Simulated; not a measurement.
# Molecular dynamics of LuP5

input.yaml

```yaml
accuracy: low
crystal:
  lattice:
    - [5.064142, 0.0, 0.0]
    - [0.0, 9.578735, 0.0]
    - [-1.181, 0.0, 5.327798]
  atoms:
    - { symbol: Lu, position: [0.928105, 0.75080488, 0.34947363] }
    - { symbol: Lu, position: [-0.10770877, 0.24670537, 0.77039611] }
    - { symbol: P, position: [0.07939815, 0.74808768, 0.9085108] }
    - { symbol: P, position: [0.55855224, 0.27122329, 0.18708365] }
    - { symbol: P, position: [0.72773549, 0.51832186, 0.98543541] }
    - { symbol: P, position: [0.21868351, 0.15721679, 0.21333218] }
    - { symbol: P, position: [0.26316314, 0.45838511, 0.18083385] }
    - { symbol: P, position: [0.38446526, 0.87647132, 1.09489082] }
    - { symbol: P, position: [0.68192716, 0.48745572, 0.55307855] }
    - { symbol: P, position: [0.10174618, 0.01224486, 0.54391881] }
    - { symbol: P, position: [0.38533236, 0.6565877, 0.49741752] }
    - { symbol: P, position: [0.53314488, 1.03131266, 0.76672447] }
basis:
  ecutwfc: 420.0
kpoints:
  mp_grid: { grid: [2, 1, 2] }
hamiltonian:
  xc: pbe
scf:
  occupations: { method: fermi_dirac, width: 0.3 }
  lower_state_search: "off"
md:
  timestep: 1.5
  n_steps: 209
  ensemble: nvt_langevin
  temperature: 2800.0
  initial_velocities: maxwell_boltzmann
  seed: 562582
  friction: 0.02
  temperature_schedule:
    - { n_steps: 157, end_temperature: 300.0 }
    - { n_steps: 52, end_temperature: 300.0 }
```

Command:

```bash
$ dft run input.yaml --threads 1 --pin off --max-ram 3072MiB --backend cpu --events-out ev --progress --plain --runs-dir out
```

It goes on from the last frame of an earlier run, with new velocities.

Output, in part (step lines):

```
md step     0: t =     0.00 fs  T =  2566.7 K (target 2800.0 K)  F+E_penalty+E_count = -37020.88065416 eV  E_kin = 3.981208 eV  (12 SCF iters)
md step     1: t =     1.50 fs  T =  2303.7 K (target 2792.0 K)  F+E_penalty+E_count = -37020.90148417 eV  E_kin = 3.573239 eV  (11 SCF iters)
md step     2: t =     3.00 fs  T =  2320.0 K (target 2776.1 K)  F+E_penalty+E_count = -37020.91577422 eV  E_kin = 3.598600 eV  (11 SCF iters)
md step     3: t =     4.50 fs  T =  2593.9 K (target 2760.2 K)  F+E_penalty+E_count = -37020.92116018 eV  E_kin = 4.023382 eV  (11 SCF iters)
md step     4: t =     6.00 fs  T =  2174.0 K (target 2744.3 K)  F+E_penalty+E_count = -37020.93188543 eV  E_kin = 3.372080 eV  (8 SCF iters)
md step     5: t =     7.50 fs  T =  2243.3 K (target 2728.3 K)  F+E_penalty+E_count = -37020.94866953 eV  E_kin = 3.479596 eV  (7 SCF iters)
md step     6: t =     9.00 fs  T =  1841.7 K (target 2712.4 K)  F+E_penalty+E_count = -37020.96857362 eV  E_kin = 2.856736 eV  (7 SCF iters)
md step     7: t =    10.50 fs  T =  1975.7 K (target 2696.5 K)  F+E_penalty+E_count = -37021.01090278 eV  E_kin = 3.064621 eV  (7 SCF iters)
[... lines left out ...]
md step   208: t =   312.00 fs  T =   595.5 K (target 300.0 K)  F+E_penalty+E_count = -37024.16790633 eV  E_kin = 0.923684 eV  (6 SCF iters)
md step   209: t =   313.50 fs  T =   617.4 K (target 300.0 K)  F+E_penalty+E_count = -37024.18345550 eV  E_kin = 0.957723 eV  (8 SCF iters)
```

The steps, from the saved trajectory:

```tsv
time (fs)	T (K)	potential energy less start (eV)
0.0	2567	0.000
10.5	1976	-0.130
21.0	1873	-0.836
31.5	1794	-1.261
42.0	1916	-1.818
52.5	1442	-1.875
63.0	1604	-1.651
73.5	2141	-2.284
84.0	2546	-2.504
94.5	1540	-1.469
105.0	1929	-1.072
115.5	1274	-0.504
126.0	1165	-0.615
136.5	1557	-1.498
147.0	1198	-1.765
157.5	1146	-1.625
168.0	830	-1.510
178.5	794	-1.617
189.0	1304	-2.051
199.5	1095	-2.091
210.0	934	-1.943
220.5	664	-2.238
231.0	502	-2.360
241.5	538	-2.447
252.0	469	-2.401
262.5	543	-2.533
273.0	549	-2.725
283.5	547	-2.909
294.0	638	-3.103
304.5	538	-3.206
```

The run went to its last step. The schedule's set-point averaged 509 K over the second half and the system 721 K, so it lags behind the ramp. A run of 0.31 ps of so small a system gives no equilibrium averages. Limits of this set-up: coarse k mesh, low accuracy level.

Mean squared displacements from the first frame to the last, about the centre of mass: Lu 0.47 Å², P 0.88 Å².

Last frame:

```xyz
12
Lattice="5.0641 0.0000 0.0000 0.0000 9.5787 0.0000 -1.1810 0.0000 5.3278" Properties=species:S:1:pos:R:3
Lu 4.454 7.492 1.388
Lu -1.516 2.783 4.910
P -0.750 8.464 3.909
P 3.100 2.523 2.020
P 2.706 5.302 5.288
P 1.315 1.143 1.588
P 1.996 3.966 0.694
P 0.832 8.838 6.104
P 3.397 5.638 3.281
P 0.706 0.586 3.821
P 1.518 5.607 2.069
P 2.617 9.750 4.721
```

Time of the run: 14 min on 1 thread of Arm Neoverse V1, on a shared host, peak memory 0.52 GiB.
